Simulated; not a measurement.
# AlGaN₂: two normal modes frozen in, part 2 of 3

A grid of calculations on AlGaN2 (P3m1, No. 156; 4 atoms in the cell), to see where the energy is lowest and how it rises around there.

DFT PBE, scalar-relativistic, plane waves, PAW.

## (4) The zero of the map

input.yaml reads:

```yaml
crystal:
  lattice:
    - [3.1719959839, 0.0, 0.0]
    - [-1.5859979919, 2.7470291028, 0.0]
    - [0.0, 0.0, 5.1427418337]
  atoms:
    - { symbol: Al, position: [0.0, 0.0, 0.9992634812] }
    - { symbol: Ga, position: [0.6666666667, 0.3333333333, 0.4972485669] }
    - { symbol: "N", position: [0.6666666667, 0.3333333333, 0.1116591392] }
    - { symbol: "N", position: [0.0, 0.0, 0.6282288226] }
basis:
  ecutwfc: 520.0
kpoints:
  mp_grid: { grid: [9, 9, 6] }
hamiltonian:
  xc: pbe
  pseudopotentials: { kind: paw, paw: { folder: soft_1 } }
scf:
  occupations: { method: gaussian, width: 0.05 }
output:
  forces: true
  stress: true
  eigenvalues: true
  write_density: true
  write_potential: true
  elf: true
  volumetric_format: npy
```

The run is started by

```
> dft run input.yaml --threads 1 --pin off --max-ram 2048MiB --backend cpu --events-out ev --progress --plain --runs-dir out
```

What it wrote, shortened:

```text
[...]
SCF converged after 8 iterations
Free energy (F): -5092.152068 eV
[...]
E sigma→0 (E₀):  -5092.152068 eV
Fermi energy:    9.546328 eV
[...]
--- Forces (eV/Å), atoms counted from 1 ---
  atom   1  Al    -0.00000000     0.00000000     0.00245549
  atom   2  Ga     0.00000000    -0.00000000     0.00223878
  atom   3  N      0.00000000    -0.00000000    -0.00232770
  atom   4  N     -0.00000000     0.00000000    -0.00232942
[...]
--- Stress (GPa, compression-positive) ---
       -0.005063      -0.000000      -0.000000
       -0.000000      -0.005063       0.000000
       -0.000000       0.000000       0.011295
  P = ⅓ Tr σ = 0.0004 GPa (0.004 kbar)
--- Band table (eV; the first three rows and the last of 62) ---
  k-point 0: bands = ["-7.2686", "-6.0853", "-4.9820", "-4.9820", "-4.7330", "-4.7330", "-3.9384", "1.7552", "7.1253", "7.1253", "8.0800", "8.2010", "8.2010", "10.8910", "13.5709", "17.7337", "18.6011"]
[...]
```

Wall time 11 s (1 thread of Intel Xeon Platinum 8259CL at 2.50GHz (Skylake/Cascade Lake), shared host); peak memory 0.44 GiB.

Density in a lattice plane of the grid's cell (edges 3.17 and 5.14 Å, at 0.000 of the third edge), which holds Al and N.

Ten even steps from '0' (0.05 e/Å³) to '9' (3.49 e/Å³):
```
00000000000000
00000000000000
10000000000000
22100000000012
54210000000124
98521000001258
99731000001379
99631000001369
76421000001246
33211000000123
11000000000001
00000000000000
00000000000000
00000000000000
00000000000000
00000000000000
00000011100000
00000111110000
00000011100000
00000000000000
```
Columns run along the first of these edges and rows up along the second, over one cell in 14 and 20 even steps from the bottom left corner. Atoms in the plane (fractional): Al at (1.00, 1.00), N at (1.00, 0.63).

ELF in the same plane.

Values, 12 rows by 8 columns:
```
0.07 0.07 0.15 0.28 0.31 0.28 0.15 0.07
0.85 0.75 0.35 0.10 0.06 0.10 0.35 0.75
0.87 0.85 0.65 0.20 0.07 0.20 0.65 0.85
0.23 0.67 0.76 0.33 0.13 0.33 0.76 0.67
0.24 0.71 0.77 0.28 0.18 0.29 0.77 0.71
0.77 0.78 0.55 0.22 0.21 0.22 0.55 0.78
0.46 0.40 0.24 0.18 0.20 0.18 0.24 0.40
0.08 0.08 0.11 0.17 0.20 0.17 0.11 0.08
0.07 0.10 0.22 0.38 0.44 0.38 0.22 0.10
0.06 0.19 0.51 0.64 0.66 0.64 0.51 0.19
0.01 0.08 0.65 0.75 0.74 0.75 0.64 0.07
0.43 0.00 0.45 0.67 0.67 0.68 0.45 0.00
```
Columns run along the first of these edges and rows up along the second, over one cell in 8 and 12 even steps from the bottom left corner. Atoms in the plane (fractional): Al at (1.00, 1.00), N at (1.00, 0.63).

Both are smooth fields of the valence electrons: close to the nuclei they are not physical.

Maxima of ELF outside the ion cores: 0.90 on the N–Al line, 0.7 Å from N; 0.84 in the shell around N, 0.7 Å from N.

## (5) Harmonic modes of this cell

input.yaml: that of step 4 with these lines changed.

```diff
@@ -20,8 +20,8 @@
 output:
-  forces: true
-  stress: true
   eigenvalues: true
-  write_density: true
-  write_potential: true
-  elf: true
-  volumetric_format: npy
+phonons:
+  method: fd
+  supercell: [1, 1, 1]
+  amplitude: 0.02
+  eigenvectors: true
+  dielectric: false
```

The run is started by

```
> dft run input.yaml --threads 1 --pin off --max-ram 2048MiB --backend cpu --events-out ev --progress --plain --runs-dir out
```

What it wrote, shortened:

```text
Warning: RAYON_NUM_THREADS=1 ignored (pool sized by the plan → 1); use --threads N
[...]
[... 5 set-up lines as earlier in the session ...]
[...]
Crystal: 4 atoms, lattice volume = 44.812 Å³
[...]
  ASR residual: 5.772e-4 → 0.000e0 eV/Å²; symmetrization residual: 5.216e-4 eV/Å²
  largest component of a force at the reference: 2.5e-3 eV/Å
  ASR residual per site (eV/Å²): 5.77e-4 5.03e-4 5.35e-4 3.30e-4
  Γ frequencies (cm⁻¹): 0.00 0.00 0.00 181.90 181.90 404.85 545.85 545.85 575.87 616.83 616.83 684.54
  density of states and harmonic sums: on the 22×22×12 q-mesh, interpolated from the force constants of a 1×1×1 supercell (no non-analytic term)
  largest difference from the sums on the solved wave vectors: F 2.91e-1 eV, S 5.49e-4 and C_V 2.58e-4 eV/K
[...]
```

It took 2 min on 1 thread of Intel Xeon Platinum 8259CL at 2.50GHz (Skylake/Cascade Lake), shared host; peak memory 0.55 GiB.

Wavenumbers in cm⁻¹, from the file of eigenvectors (i: imaginary; no LO–TO term): 1: 0, 2: 0, 3: 0, 4: 182, 5: 182, 6: 405, 7: 546, 8: 546, 9: 576, 10: 617, 11: 617, 12: 685. Three modes near zero are the rigid translations.

## (6) Setting up the map

The energy is mapped over two normal modes frozen in (zone-centre modes of the cell shown).

The axes are (1) amplitude of mode 4 (182 cm⁻¹), largest displacement: 7 values from −0.290 Å; (2) amplitude of mode 7 (546 cm⁻¹), largest displacement: 7 values from −0.130 Å.

Nothing else is relaxed (the cell and all other modes fixed). Energies count from the relaxed high-symmetry cell. Points are written as (first, second).

Displacement patterns for an amplitude of 1 (Å):

| atom | x1 | y1 | z1 | x2 | y2 | z2 |
| --- | --- | --- | --- | --- | --- | --- |
| Al1 | 1.000 | 0.000 | 0.000 | -0.025 | 0.000 | 0.000 |
| Ga2 | -0.508 | 0.000 | 0.000 | -0.177 | 0.000 | 0.000 |
| N3 | 0.934 | 0.000 | 0.000 | -0.071 | 0.000 | 0.000 |
| N4 | -0.332 | 0.000 | 0.000 | 1.000 | 0.000 | 0.000 |

Below, 8 of the grid's runs; all are launched alike.

## (7) Point (−0.097 Å, 0.130 Å)

input.yaml reads:

```yaml
crystal:
  lattice:
    - [3.1719959839, 0.0, 0.0]
    - [-1.5859979919, 2.7470291028, 0.0]
    - [0.0, 0.0, 5.1427418337]
  atoms:
    - { symbol: Al, position: [-0.0315261357, 0.0, 0.9992634812] }
    - { symbol: Ga, position: [0.6749072845, 0.3333333333, 0.4972485669] }
    - { symbol: "N", position: [0.6352737064, 0.3333333333, 0.1116591392] }
    - { symbol: "N", position: [0.0511018949, 0.0, 0.6282288226] }
basis:
  ecutwfc: 520.0
kpoints:
  mp_grid: { grid: [9, 9, 6] }
hamiltonian:
  xc: pbe
  pseudopotentials: { kind: paw, paw: { folder: soft_1 } }
scf:
  occupations: { method: gaussian, width: 0.05 }
output:
  forces: true
  stress: true
  eigenvalues: true
```

The run is started by

```
> dft run input.yaml --threads 1 --pin off --max-ram 2048MiB --backend cpu --events-out ev --progress --plain --runs-dir out
```

What it wrote, shortened:

```text
Warning: RAYON_NUM_THREADS=1 ignored (pool sized by the plan → 1); use --threads N
[...]
[... 5 set-up lines as earlier in the session ...]
[...]
Crystal: 4 atoms, lattice volume = 44.812 Å³
[...]
  atom   4  N     -2.11790448    -0.46833025     0.39656608
[...]
--- Stress (GPa, compression-positive) ---
        1.179638       5.409894      -2.484352
        5.409936       0.881203      -0.824808
       -2.484343      -0.824853       0.232195
  P = ⅓ Tr σ = 0.7643 GPa (7.643 kbar)
--- Band table (eV; the first three rows and the last of 244) ---
  k-point 0: bands = ["-7.2974", "-6.1150", "-5.0237", "-4.9681", "-4.7629", "-4.7405", "-3.9160", "1.7706", "6.9985", "7.2181", "7.9957", "8.2082", "8.3775", "10.8331", "13.6146", "17.4699", "18.4657"]
[...]
```

Wall time 24 s (1 thread of Intel Xeon Platinum 8259CL at 2.50GHz (Skylake/Cascade Lake), shared host); peak memory 0.6 GiB.

Energy on the map's scale: 187 meV.

## (8) Point (−0.097 Å, −0.130 Å)

input.yaml reads:

```yaml
crystal:
  lattice:
    - [3.1719959839, 0.0, 0.0]
    - [-1.5859979919, 2.7470291028, 0.0]
    - [0.0, 0.0, 5.1427418337]
  atoms:
    - { symbol: Al, position: [-0.0294449377, 0.0, 0.9992634812] }
    - { symbol: Ga, position: [0.689400197, 0.3333333333, 0.4972485669] }
    - { symbol: "N", position: [0.6410902939, 0.3333333333, 0.1116591392] }
    - { symbol: "N", position: [-0.030865422, 0.0, 0.6282288226] }
basis:
  ecutwfc: 520.0
kpoints:
  mp_grid: { grid: [9, 9, 6] }
hamiltonian:
  xc: pbe
  pseudopotentials: { kind: paw, paw: { folder: soft_1 } }
scf:
  occupations: { method: gaussian, width: 0.05 }
output:
  forces: true
  stress: true
  eigenvalues: true
```

The run is started by

```
> dft run input.yaml --threads 1 --pin off --max-ram 2048MiB --backend cpu --events-out ev --progress --plain --runs-dir out
```

What it wrote, shortened:

```text
Warning: RAYON_NUM_THREADS=1 ignored (pool sized by the plan → 1); use --threads N
[...]
[... 5 set-up lines as earlier in the session ...]
[...]
Crystal: 4 atoms, lattice volume = 44.812 Å³
[...]
  atom   4  N      2.03788573    -0.63673674     0.40524212
[...]
--- Stress (GPa, compression-positive) ---
        3.019113      -5.544378       3.575087
       -5.544373       1.205333      -1.498711
        3.575089      -1.498766       0.685745
  P = ⅓ Tr σ = 1.6367 GPa (16.367 kbar)
--- Band table (eV; the first three rows and the last of 244) ---
  k-point 0: bands = ["-7.3466", "-6.1396", "-5.0431", "-4.9880", "-4.7856", "-4.7797", "-3.9361", "1.7554", "6.9765", "7.2332", "7.9149", "8.1197", "8.4583", "10.8918", "13.5320", "17.7136", "18.2826"]
[...]
```

Run time: 25 s. Hardware: 1 thread of Intel Xeon Platinum 8259CL at 2.50GHz (Skylake/Cascade Lake), shared host; peak memory 0.57 GiB.

On the map this point reads 188 meV.

## (9) Point (−0.097 Å, 0.043 Å)

input.yaml reads:

```yaml
crystal:
  lattice:
    - [3.1719959839, 0.0, 0.0]
    - [-1.5859979919, 2.7470291028, 0.0]
    - [0.0, 0.0, 5.1427418337]
  atoms:
    - { symbol: Al, position: [-0.0308321362, 0.0, 0.9992634812] }
    - { symbol: Ga, position: [0.6797401134, 0.3333333333, 0.4972485669] }
    - { symbol: "N", position: [0.6372133146, 0.3333333333, 0.1116591392] }
    - { symbol: "N", position: [0.0237689473, 0.0, 0.6282288226] }
basis:
  ecutwfc: 520.0
kpoints:
  mp_grid: { grid: [9, 9, 6] }
hamiltonian:
  xc: pbe
  pseudopotentials: { kind: paw, paw: { folder: soft_1 } }
scf:
  occupations: { method: gaussian, width: 0.05 }
output:
  forces: true
  stress: true
  eigenvalues: true
```

The run is started by

```
> dft run input.yaml --threads 1 --pin off --max-ram 2048MiB --backend cpu --events-out ev --progress --plain --runs-dir out
```

What it wrote, shortened:

```text
[...]
SCF converged after 8 iterations
Free energy (F): -5092.101743 eV
[...]
E sigma→0 (E₀):  -5092.101743 eV
Fermi energy:    9.550520 eV
[...]
--- Forces (eV/Å), atoms counted from 1 ---
  atom   1  Al     0.35186508    -0.01493331    -0.04134310
  atom   2  Ga     0.16863277     0.04474988    -0.04780911
  atom   3  N      0.20304612     0.01353612     0.01826443
  atom   4  N     -0.72354381    -0.04335220     0.07092406
[...]
--- Stress (GPa, compression-positive) ---
       -0.343021       1.767669      -0.458271
        1.767704       0.089243      -0.022992
       -0.458255      -0.023042      -0.116765
  P = ⅓ Tr σ = -0.1235 GPa (-1.235 kbar)
--- Band table (eV; the first three rows and the last of 244) ---
  k-point 0: bands = ["-7.2652", "-6.0786", "-4.9960", "-4.9762", "-4.7446", "-4.7316", "-3.9415", "1.7673", "7.0988", "7.1652", "8.0702", "8.2032", "8.2397", "10.8614", "13.5833", "17.5966", "18.3834"]
[...]
```

Wall time 23 s (1 thread of Intel Xeon Platinum 8259CL at 2.50GHz (Skylake/Cascade Lake), shared host); peak memory 0.6 GiB.

Energy on the map's scale: 50 meV.

## (10) Point (−0.097 Å, −0.087 Å)

input.yaml reads:

```yaml
crystal:
  lattice:
    - [3.1719959839, 0.0, 0.0]
    - [-1.5859979919, 2.7470291028, 0.0]
    - [0.0, 0.0, 5.1427418337]
  atoms:
    - { symbol: Al, position: [-0.0297915372, 0.0, 0.9992634812] }
    - { symbol: Ga, position: [0.6869865697, 0.3333333333, 0.4972485669] }
    - { symbol: "N", position: [0.6401216084, 0.3333333333, 0.1116591392] }
    - { symbol: "N", position: [-0.0172147111, 0.0, 0.6282288226] }
basis:
  ecutwfc: 520.0
kpoints:
  mp_grid: { grid: [9, 9, 6] }
hamiltonian:
  xc: pbe
  pseudopotentials: { kind: paw, paw: { folder: soft_1 } }
scf:
  occupations: { method: gaussian, width: 0.05 }
output:
  forces: true
  stress: true
  eigenvalues: true
```

The run is started by

```
> dft run input.yaml --threads 1 --pin off --max-ram 2048MiB --backend cpu --events-out ev --progress --plain --runs-dir out
```

What it wrote, shortened:

```text
[...]
SCF converged after 8 iterations
Free energy (F): -5092.050699 eV
[...]
E sigma→0 (E₀):  -5092.050699 eV
Fermi energy:    9.643260 eV
[...]
--- Forces (eV/Å), atoms counted from 1 ---
  atom   1  Al     0.25120072    -0.01919829    -0.01289144
  atom   2  Ga    -1.62057116     0.31675240    -0.22167356
  atom   3  N      0.06143135     0.00689276     0.04090712
  atom   4  N      1.30792757    -0.30444635     0.19369632
[...]
--- Stress (GPa, compression-positive) ---
        1.382816      -3.586145       2.467704
       -3.586131       0.566715      -0.736347
        2.467712      -0.736401       0.299586
  P = ⅓ Tr σ = 0.7497 GPa (7.497 kbar)
--- Band table (eV; the first three rows and the last of 244) ---
  k-point 0: bands = ["-7.3073", "-6.1089", "-5.0210", "-4.9831", "-4.7639", "-4.7616", "-3.9442", "1.7590", "7.0332", "7.2081", "7.9801", "8.1050", "8.3990", "10.8875", "13.5427", "17.7084", "18.2914"]
[...]
```

Wall time 26 s (1 thread of Intel Xeon Platinum 8259CL at 2.50GHz (Skylake/Cascade Lake), shared host); peak memory 0.6 GiB.

That is 101 meV from the zero.

## (11) Point (−0.097 Å, 0.087 Å)

input.yaml reads:

```yaml
crystal:
  lattice:
    - [3.1719959839, 0.0, 0.0]
    - [-1.5859979919, 2.7470291028, 0.0]
    - [0.0, 0.0, 5.1427418337]
  atoms:
    - { symbol: Al, position: [-0.0311795362, 0.0, 0.9992634812] }
    - { symbol: Ga, position: [0.6773209118, 0.3333333333, 0.4972485669] }
    - { symbol: "N", position: [0.636242392, 0.3333333333, 0.1116591392] }
    - { symbol: "N", position: [0.0374511841, 0.0, 0.6282288226] }
basis:
  ecutwfc: 520.0
kpoints:
  mp_grid: { grid: [9, 9, 6] }
hamiltonian:
  xc: pbe
  pseudopotentials: { kind: paw, paw: { folder: soft_1 } }
scf:
  occupations: { method: gaussian, width: 0.05 }
output:
  forces: true
  stress: true
  eigenvalues: true
```

The run is started by

```
> dft run input.yaml --threads 1 --pin off --max-ram 2048MiB --backend cpu --events-out ev --progress --plain --runs-dir out
```

What it wrote, shortened:

```text
[...]
SCF converged after 8 iterations
Free energy (F): -5092.050923 eV
[...]
E sigma→0 (E₀):  -5092.050923 eV
Fermi energy:    9.572969 eV
[...]
--- Forces (eV/Å), atoms counted from 1 ---
  atom   1  Al     0.38734694    -0.01268487    -0.07302308
  atom   2  Ga     0.76776221     0.18383776    -0.13339725
  atom   3  N      0.25107027     0.02381666     0.01379138
  atom   4  N     -1.40617524    -0.19496880     0.19266706
[...]
--- Stress (GPa, compression-positive) ---
        0.155437       3.549842      -1.437509
        3.549881       0.368301      -0.292432
       -1.437495      -0.292480      -0.012783
  P = ⅓ Tr σ = 0.1703 GPa (1.703 kbar)
--- Band table (eV; the first three rows and the last of 244) ---
  k-point 0: bands = ["-7.2751", "-6.0913", "-5.0082", "-4.9696", "-4.7509", "-4.7329", "-3.9310", "1.7692", "7.0510", "7.1950", "8.0403", "8.2047", "8.2977", "10.8482", "13.5987", "17.5364", "18.4251"]
[...]
```

Run time: 23 s. Hardware: 1 thread of Intel Xeon Platinum 8259CL at 2.50GHz (Skylake/Cascade Lake), shared host; peak memory 0.57 GiB.

That is 101 meV from the zero.

## (12) Point (0.000 Å, −0.043 Å)

input.yaml reads:

```yaml
crystal:
  lattice:
    - [3.1719959839, 0.0, 0.0]
    - [-1.5859979919, 2.7470291028, 0.0]
    - [0.0, 0.0, 5.1427418337]
  atoms:
    - { symbol: Al, position: [0.0003465995, 0.0, 0.9992634812] }
    - { symbol: Ga, position: [0.669080294, 0.3333333333, 0.4972485669] }
    - { symbol: "N", position: [0.6676353522, 0.3333333333, 0.1116591392] }
    - { symbol: "N", position: [-0.0136507109, 0.0, 0.6282288226] }
basis:
  ecutwfc: 520.0
kpoints:
  mp_grid: { grid: [9, 9, 6] }
hamiltonian:
  xc: pbe
  pseudopotentials: { kind: paw, paw: { folder: soft_1 } }
scf:
  occupations: { method: gaussian, width: 0.05 }
output:
  forces: true
  stress: true
  eigenvalues: true
```

The run is started by

```
> dft run input.yaml --threads 1 --pin off --max-ram 2048MiB --backend cpu --events-out ev --progress --plain --runs-dir out
```

What it wrote, shortened:

```text
Warning: RAYON_NUM_THREADS=1 ignored (pool sized by the plan → 1); use --threads N
[...]
[... 5 set-up lines as earlier in the session ...]
[...]
Crystal: 4 atoms, lattice volume = 44.812 Å³
[...]
  atom   4  N      0.66669170    -0.05908505     0.03846396
[...]
--- Stress (GPa, compression-positive) ---
        0.264439      -1.754675       0.958498
       -1.754683       0.102475      -0.125275
        0.958493      -0.125329       0.066776
  P = ⅓ Tr σ = 0.1446 GPa (1.446 kbar)
--- Band table (eV; the first three rows and the last of 244) ---
  k-point 0: bands = ["-7.2745", "-6.0910", "-4.9936", "-4.9743", "-4.7385", "-4.7334", "-3.9360", "1.7550", "7.0812", "7.1629", "8.0654", "8.1539", "8.2678", "10.8899", "13.5714", "17.7247", "18.5817"]
[...]
```

Run time: 23 s. Hardware: 1 thread of Intel Xeon Platinum 8259CL at 2.50GHz (Skylake/Cascade Lake), shared host; peak memory 0.6 GiB.

That is 17 meV from the zero.

## (13) Point (0.000 Å, −0.130 Å)

input.yaml reads:

```yaml
crystal:
  lattice:
    - [3.1719959839, 0.0, 0.0]
    - [-1.5859979919, 2.7470291028, 0.0]
    - [0.0, 0.0, 5.1427418337]
  atoms:
    - { symbol: Al, position: [0.001040599, 0.0, 0.9992634812] }
    - { symbol: Ga, position: [0.673913123, 0.3333333333, 0.4972485669] }
    - { symbol: "N", position: [0.6695749604, 0.3333333333, 0.1116591392] }
    - { symbol: "N", position: [-0.0409836584, 0.0, 0.6282288226] }
basis:
  ecutwfc: 520.0
kpoints:
  mp_grid: { grid: [9, 9, 6] }
hamiltonian:
  xc: pbe
  pseudopotentials: { kind: paw, paw: { folder: soft_1 } }
scf:
  occupations: { method: gaussian, width: 0.05 }
output:
  forces: true
  stress: true
  eigenvalues: true
  write_density: true
  write_potential: true
  elf: true
  volumetric_format: npy
```

The run is started by

```
> dft run input.yaml --threads 1 --pin off --max-ram 2048MiB --backend cpu --events-out ev --progress --plain --runs-dir out
```

What it wrote, shortened:

```text
[...]
SCF converged after 8 iterations
Free energy (F): -5091.998571 eV
[...]
E sigma→0 (E₀):  -5091.998571 eV
Fermi energy:    9.644845 eV
[...]
--- Forces (eV/Å), atoms counted from 1 ---
  atom   1  Al    -0.09969587     0.00165833    -0.05073559
  atom   2  Ga    -1.82838602     0.52100169    -0.32551945
  atom   3  N     -0.14333687     0.01789823     0.00444265
  atom   4  N      2.07140677    -0.54055769     0.37185242
[...]
--- Stress (GPa, compression-positive) ---
        2.407254      -5.472377       3.038863
       -5.472399       1.008790      -1.152774
        3.038850      -1.152826       0.539580
  P = ⅓ Tr σ = 1.3185 GPa (13.185 kbar)
--- Band table (eV; the first three rows and the last of 244) ---
  k-point 0: bands = ["-7.3227", "-6.1353", "-5.0275", "-4.9727", "-4.7666", "-4.7528", "-3.9176", "1.7532", "6.9754", "7.2191", "7.9627", "8.1550", "8.4087", "10.8810", "13.5752", "17.6586", "18.5482"]
[...]
```

It took 29 s on 1 thread of Intel Xeon Platinum 8259CL at 2.50GHz (Skylake/Cascade Lake), shared host; peak memory 0.59 GiB.

Density in a lattice plane of the grid's cell (edges 3.17 and 5.14 Å, at 0.000 of the third edge), which holds Al and N.

Ten even steps from '0' (0.05 e/Å³) to '9' (3.51 e/Å³):
```
00000000000000
00000000000000
10000000000001
21100000000112
43100000001234
86310000001369
98420000012589
98421000012589
75311000012367
32110000111123
11000000000011
00000000000000
00000000000000
00000000000000
00000000000000
00000000000000
00000011100000
00000111110000
00000011100000
00000000000000
```
Columns run along the first of these edges and rows up along the second, over one cell in 14 and 20 even steps from the bottom left corner. Atoms in the plane (fractional): Al at (0.00, 1.00), N at (0.96, 0.63).

ELF in the same plane.

Ten even steps from '0' (0.02) to '9' (0.89):
```
00013555543100
22111222211122
88631100012578
99853100025799
99974100147899
78875211258886
15885311368851
26885211258851
68974212247886
88863222235788
76542122223567
33221111112233
10001111111000
00001222221000
00112344432110
01234566655321
00246777776520
00157888887520
00047888887400
40026777776200
```
Columns run along the first of these edges and rows up along the second, over one cell in 14 and 20 even steps from the bottom left corner. Atoms in the plane (fractional): Al at (0.00, 1.00), N at (0.96, 0.63).

Both are smooth fields of the valence electrons: close to the nuclei they are not physical.

Maxima of ELF outside the ion cores: 0.90 on the N–Al line, 0.7 Å from N; 0.84 in the shell around N, 0.7 Å from N; 0.84 on the N–Ga line, 0.6 Å from N.

On the map this point reads 153 meV.

(Part 2 of 3 ends here.)
